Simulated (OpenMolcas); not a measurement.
# Ni²⁺ among point charges: CASSCF and CASPT2 levels and susceptibility

Aim: the splitting of the states of Ni²⁺ in the field of 6 point charges, its lowest levels with spin-orbit coupling and its magnetic susceptibility.

Program: OpenMolcas 26.06. Level of theory: state-averaged CASSCF and CASPT2, spin-orbit coupling by RASSI with atomic mean-field integrals. These are calculated values, not measurements, unless marked.

### 1 What is computed

| Item | Value |
| --- | --- |
| Species | Ni²⁺ (nickel, Z = 28, 26 electrons) |
| Basis | ANO-RCC-VDZP [5s4p2d1f], 34 functions |
| Scalar Hamiltonian | DKH2, point nucleus |
| Inactive shells | 1s 2s 2p 3s 3p |
| Active space | 8 electrons in 5 orbitals (3d) |
| Some configurations of this space | 3d⁸ |
| Orbitals | optimised for each spin and parity, averaged over all roots |

Outer shells as boxes (Hund's rule):

3d8
```
3d [↑↓][↑↓][↑↓][↑ ][↑ ]
```

The ion sits among 6 point charges of -2.2 e arranged as a trigonal antiprism (D3d), 2.27 Å from the ion, with a polar angle of 60.8° against the regular 54.74°.

Each step is its own input file, run in one work folder so that later steps find the files of earlier ones. Labels, J, g values, rates, χT and fits are worked out afterwards by a script from the matrices that RASSI stores. The input lists half of the charges; inversion (Group=XYZ) makes the rest.

### 2 One- and two-electron integrals

Input file a.inp:

```
&GATEWAY
Coord
1

Ni 0.0 0.0 0.0
Basis=ANO-RCC-VDZP
Group=XYZ
NoMove
AngMom=0.0 0.0 0.0
AMFI
XField
3 Angstrom 0
0.000000 1.980692 1.108945 -2.200000
1.715330 -0.990346 1.108945 -2.200000
1.715330 0.990346 -1.108945 -2.200000
&SEWARD
```

Run with:

```sh
$ OMP_NUM_THREADS=1 MOLCAS_MEM=1689 MOLCAS_PROJECT=a pymolcas a.inp > a.log
```

The program printed:

```text
Basis set label: NI.ANO-RCC...5S4P2D1F.

      Electronic valence basis set:
      ------------------
      Associated Effective Charge  28.000000 au
      Associated Actual Charge     28.000000 au
      Nuclear Model: Point charge

      Shell  nPrim  nBasis  Cartesian Spherical Contaminant
         s      21       5        X
         p      15       4        X
         d      10       2                 X
         f       6       1                 X
                  Relativistic Douglas-Kroll-Hess integrals:
                    - DKH order of Hamiltonian: 2
                    - DKH order of Properties : 0
                  Atomic mean-field integrals
```

### 3 CASSCF: triplets of even parity, 10 roots

Input file a.inp:

```
&RASSCF
FileOrb=start.orb
Symmetry=1
Spin=3
nActEl=8 0 0
Inactive=3 6
Ras2=5 0
CIRoot=10 10 1
SDav=10
CIMx=300
Iter=120 100
PrWF=0.3
OrbListing=Nothing
MaxOrb=0
>>> COPY $Project.JobIph JOB001
```

Run with:

```sh
$ OMP_NUM_THREADS=1 MOLCAS_MEM=1689 MOLCAS_PROJECT=a pymolcas a.inp > a.log
```

start.orb holds the contracted functions of the basis, ordered by shell, or the orbitals of the step before.

The program printed, shortened:

```text
[...]
      Number of active orbitals                  5
[...]
      Spin quantum number                      1.0
[...]
      Active orbitals                            5   0
[...]
      Number of CSFs                            10
      Number of root(s) required                10
[...]
      Convergence after 13 iterations
[...]
      Natural orbitals and occupation numbers for root  1
      sym 1:   1.983118   1.016882   1.983118   1.016882   2.000000
      Natural orbitals and occupation numbers for root  2
      sym 1:   1.500000   1.500000   2.000000   1.500000   1.500000
      Natural orbitals and occupation numbers for root  3
      sym 1:   1.741051   1.258949   2.000000   1.741051   1.258949
::    RASSCF root number  1 Total energy:  -1524.35659492
::    RASSCF root number  2 Total energy:  -1524.34699090
::    RASSCF root number  3 Total energy:  -1524.34060797
[...]
::    RASSCF root number  7 Total energy:  -1524.33133734
::    RASSCF root number  8 Total energy:  -1524.26398517
::    RASSCF root number  9 Total energy:  -1524.24279774
::    RASSCF root number 10 Total energy:  -1524.24279774
```

### 4 Reference wave functions, singlets of even parity, 15 roots

Input file a.inp:

```
&RASSCF
FileOrb=start.orb
Symmetry=1
Spin=1
nActEl=8 0 0
Inactive=3 6
Ras2=5 0
CIRoot=15 15 1
SDav=15
CIMx=300
Iter=120 100
PrWF=0.3
OrbListing=Nothing
MaxOrb=0
>>> COPY $Project.JobIph JOB002
```

Run with:

```sh
$ OMP_NUM_THREADS=1 MOLCAS_MEM=1689 MOLCAS_PROJECT=a pymolcas a.inp > a.log
```

The program printed, shortened:

```text
[...]
      Number of active orbitals                  5
[...]
      Spin quantum number                      0.0
[...]
      Active orbitals                            5   0
[...]
      Number of CSFs                            15
      Number of root(s) required                15
[...]
      Convergence after  8 iterations
[...]
      Natural orbitals and occupation numbers for root  1
      sym 1:   1.788532   1.212238   1.786907   1.212326   1.999997
      Natural orbitals and occupation numbers for root  2
      sym 1:   1.847448   1.209644   1.986724   1.215186   1.740998
      Natural orbitals and occupation numbers for root  3
      sym 1:   1.333190   1.801689   1.730240   1.801690   1.333191
::    RASSCF root number  1 Total energy:  -1524.27557284
::    RASSCF root number  2 Total energy:  -1524.27557284
::    RASSCF root number  3 Total energy:  -1524.27242646
[...]
::    RASSCF root number 12 Total energy:  -1524.21133744
::    RASSCF root number 13 Total energy:  -1524.21133743
::    RASSCF root number 14 Total energy:  -1524.20772895
::    RASSCF root number 15 Total energy:  -1524.05797200
```

### 5 RASSI: spin-orbit coupling between the states

Input file a.inp:

```
&RASSI
NrOfJobIphs=2 10 15
1 2 3 4 5 6 7 8 9 10
1 2 3 4 5 6 7 8 9 10 11 12 13 14 15
IphNames
JOB001
JOB002
EJob
SpinOrbit
DIPRint=1.0
SOCoupling=1000.0
Subsets=2
Property=9
'ANGMOM' 1 'ANGMOM' 2 'ANGMOM' 3 'MLTPL  1' 1 'MLTPL  1' 2 'MLTPL  1' 3
'AMFI' 1 'AMFI' 2 'AMFI' 3
SOProperty=3
'ANGMOM' 1 'ANGMOM' 2 'ANGMOM' 3
```

The program printed, shortened:

```text
SPIN-FREE ENERGIES:
  (Shifted by EMIN (a.u.) =      -1524.3565949213)
 SF State       Relative EMIN(au)   Rel lowest level(eV)    D:o, cm**(-1)      L_eff
     1             0.0000000000        0.0000000000              0.0000         3.0
     2             0.0096040220        0.2613387519           2107.8392         3.0
     3             0.0159869561        0.4350272368           3508.7313         3.0
     4             0.0159869616        0.4350273880           3508.7325         3.0
     5             0.0239122464        0.6506853728           5248.1315         3.0
     6             0.0239122486        0.6506854317           5248.1319         3.0
     7             0.0252575763        0.6872936649           5543.3973         3.0
    11             0.0810220835        2.2047232081          17782.2919         2.2
    12             0.0810220854        2.2047232590          17782.2923         2.2
    13             0.0841684574        2.2903404048          18472.8412         2.1
[...]
Eigenvalues of complex Hamiltonian:
   -----------------------------------
  (Shifted by EMIN (a.u.) =      -1524.3565949213)
 SO State       Relative EMIN(au)   Rel lowest level(eV)    D:o, cm**(-1)     J-value
     1            -0.0017046183        0.0000000000              0.0000         2.3
     2            -0.0017046182        0.0000000052              0.0000         2.3
     3            -0.0010153466        0.0187560395            151.2777         2.8
     4             0.0087551398        0.2846245178           2295.6516         2.2
     5             0.0093710248        0.3013836041           2430.8227         2.4
     6             0.0093710266        0.3013836534           2430.8231         2.4
     7             0.0138904719        0.4243640249           3422.7267         3.3
     8             0.0138904721        0.4243640293           3422.7267         3.3
     9             0.0155004003        0.4681724064           3776.0651         3.0
    10             0.0155004014        0.4681724372           3776.0654         3.0
    11             0.0161477850        0.4857886435           3918.1496         2.5
[...]
```

These steps: 4.9 s of run time, 1 thread, shared host.

Spin-free states, with their symmetry labels:

```
state  degeneracy  E (cm-1)  free-ion L (%)
  3A2           1         0          F (99)
  3A1           1      2108         F (100)
   3E           2      3509          F (99)
   3E           2      5248          F (99)
  3A2           1      5543          F (99)
   1E           2     17782          D (92)
  1A1           1     18473          D (96)
  3A2           1     20325          P (99)
   1E           2     20827          D (98)
   3E           2     24976          P (98)
   1E           2     25101          G (94)
  1A1           1     26985         G (100)
  1A2           1     27193         G (100)
   1E           2     29770          G (99)
   1E           2     31880          G (97)
  1A1           1     32672          G (97)
  1A1           1     65540          S (99)
```

With spin-orbit coupling:

```csv
E (cm-1),Degeneracy,Label,2S+1,g
0.0,2,E,3,0.00 0.00 6.75
151.3,1,A1,3,
2296,1,A2,3,
2431,2,E,3,0.00 0.00 2.50
3423,2,E,3,0.00 0.00 4.95
3776,2,E,3,0.00 0.00 0.74
3918,1,A1,3,
3939,1,A2,3,
4682,1,A1,3,
5388,1,A2,3,
5455,2,E,3,0.00 0.00 0.98
6254,2,E,3,0.00 0.00 1.08
6571,2,E,3,0.00 0.00 1.02
6576,1,A1,3,
18017,2,E,1,0.00 0.00 1.90
18577,1,A1,1,
20688,2,E,3,0.00 0.00 0.94
20959,1,A1,3,
21188,2,E,1,0.00 0.00 0.61
25244,2,E,3,0.00 0.00 5.68
25310,2,E,3,0.00 0.00 4.09
25617,2,E,1,0.00 0.00 5.26
25693,1,A2,3,
25718,1,A1,3,
```

Principal g values are given for doublets only; a zero marks a field direction without first-order Zeeman splitting.

Powder χT (cm³ K/mol): 1.44 at 2 K, 1.46 at 5 K, 1.50 at 10 K, 1.57 at 20 K, 1.77 at 50 K, 1.97 at 100 K, 2.06 at 150 K, 2.10 at 200 K, 2.14 at 250 K, 2.17 at 300 K.

Orbitals of the lowest block (energies include the constant potential of the surroundings):

```csv
shell,space,energy (hartree),mean occupation,⟨r²⟩ (bohr²)
1s,inactive,-306.4217,2.000,0.00389
2s,inactive,-36.2716,2.000,0.0700
2p,inactive,-30.7356,6.000,0.0567
3s,inactive,-2.6848,2.000,0.633
3p,inactive,-0.9907,6.000,0.719
3d,RAS2,,8.000,1.29
```

### 6 CASPT2: IPEA 0.25, imaginary shift 0.1 (closed shells correlated: 3s 3p)

Input file a.inp:

```
>>> COPY JOB001 $Project.JobIph
&CASPT2
Multistate=10 1 2 3 4 5 6 7 8 9 10
NoMult
Frozen=2 3
IPEA=0.25
Imaginary=0.1
MaxIter=60
WThr=0.0 0.3 0.05
PrWF=0.5
NoMix
>>> COPY JOB002 $Project.JobIph
&CASPT2
Multistate=15 1 2 3 4 5 6 7 8 9 10 11 12 13 14 15
NoMult
Frozen=2 3
IPEA=0.25
Imaginary=0.1
MaxIter=60
WThr=0.0 0.3 0.05
PrWF=0.5
NoMix
```

The program printed, shortened:

```text
[...]
      Active orbitals                            5   0
[...]
      E2 (Variational):          -0.4666653493
      Total energy:           -1524.8232602705
[...]
::    CASPT2 Root  1     Total energy:  -1524.82326027
::    CASPT2 Root  2     Total energy:  -1524.81618563
[...]
::    CASPT2 Root 12     Total energy:  -1524.68224758
::    CASPT2 Root 13     Total energy:  -1524.68243927
::    CASPT2 Root 14     Total energy:  -1524.67867467
::    CASPT2 Root 15     Total energy:  -1524.56645725
```

This run: 1.5 s of run time, 1 thread, shared host.

SS-CASPT2: lowest energy less the reference's lowest, -0.4667 hartree; reference weights 0.926 to 0.936.

Spin-free states, with their symmetry labels:

```
state  degeneracy  E (cm-1)  free-ion L (%)
  3A2           1         0          F (99)
  3A1           1      1553         F (100)
   3E           2      3321          F (99)
   3E           2      5933          F (99)
  3A2           1      6673          F (99)
   1E           2     14608          D (92)
  1A1           1     15158          D (96)
  3A2           1     17475          P (99)
   1E           2     17985          D (98)
   3E           2     22964          P (98)
   1E           2     23566          G (94)
  1A1           1     24406         G (100)
  1A2           1     24769         G (100)
   1E           2     27639          G (99)
   1E           2     30928          G (97)
  1A1           1     31733          G (97)
  1A1           1     56362          S (99)
```

With spin-orbit coupling:

```
E (cm-1)  Degeneracy  Label  2S+1               g
       0           2      E     3  0.00 0.00 7.29
     210           1     A1     3                
    1860           1     A2     3                
    2080           2      E     3  0.00 0.00 1.65
    3390           2      E     3  0.00 0.00 5.05
    3710           2      E     3  0.00 0.00 0.67
    3830           1     A2     3                
    3870           1     A1     3                
    5550           1     A1     3                
    6080           1     A2     3                
    6250           2      E     3  0.00 0.00 1.60
    6960           2      E     3  0.00 0.00 0.89
    7510           2      E     3  0.00 0.00 1.94
    7570           1     A1     3                
   14980           2      E     1  0.00 0.00 1.87
   15430           1     A1     1                
   17920           2      E     3  0.00 0.00 1.51
   18130           1     A1     3                
   18440           2      E     1  0.00 0.00 1.12
   23260           2      E     3  0.00 0.00 5.81
   23430           2      E     3  0.00 0.00 2.30
   23750           1     A2     3                
   23750           1     A1     3                
   24070           2      E     1  0.00 0.00 7.14
```

Powder χT (cm³ K/mol): 1.67 at 2 K, 1.69 at 5 K, 1.71 at 10 K, 1.76 at 20 K, 1.92 at 50 K, 2.11 at 100 K, 2.22 at 150 K, 2.27 at 200 K, 2.32 at 250 K, 2.35 at 300 K.

### 7 The methods side by side

A. CASSCF
B. SS-CASPT2, IPEA 0.25, imaginary shift 0.1 (closed shells correlated: 3s 3p)

```csv
method,ground state,first state of that spin (cm-1),first gap with spin-orbit (cm-1),χT at 300 K
A,3A2,3A1 2108,151.3,2.17
B,3A2,3A1 1553,207.9,2.35
```

### 8 Results

```
                                            quantity                                                                        value
                                              method  SS-CASPT2, IPEA 0.25, imaginary shift 0.1 (closed shells correlated: 3s 3p)
                              spin-free ground state                                              3A2, 1-fold in its orbital part
first state of the same spin within the active space                                                             3A1 at 1550 cm⁻¹
                                        lowest level                                               2-fold E, g = 0.00, 0.00, 7.29
                                          next level                                                                   207.9 cm⁻¹
                                         χT at 300 K                                                               2.35 cm³ K/mol
                           effective moment at 300 K                                                                      4.34 μB
```

Cost by method:

| method | time of its own steps | time with the reference |
| --- | --- | --- |
| A. CASSCF | 4.9 s | 4.9 s |
| B. SS-CASPT2, IPEA 0.25, imaginary shift 0.1, +3s 3p | 1.5 s | 6.4 s |

Times are of one thread on a shared host.

**Reading.** The spin-free ground state (3A2) comes to 99 % from free-ion F terms and keeps the highest spin of the shell. χT at 300 K is 2.35, against 1.00 cm³ K/mol for the spin alone, so orbital moment adds to it. CASPT2 does not keep the components of a term degenerate, and the means are used. The field of point charges can differ much from that of real complexes. This is an electrostatic model: the charges have no orbitals.

Of two timed runs behind this, the shorter needed 1.5 s of wall time and the longer 4.9 s, on one thread (processor not recorded).
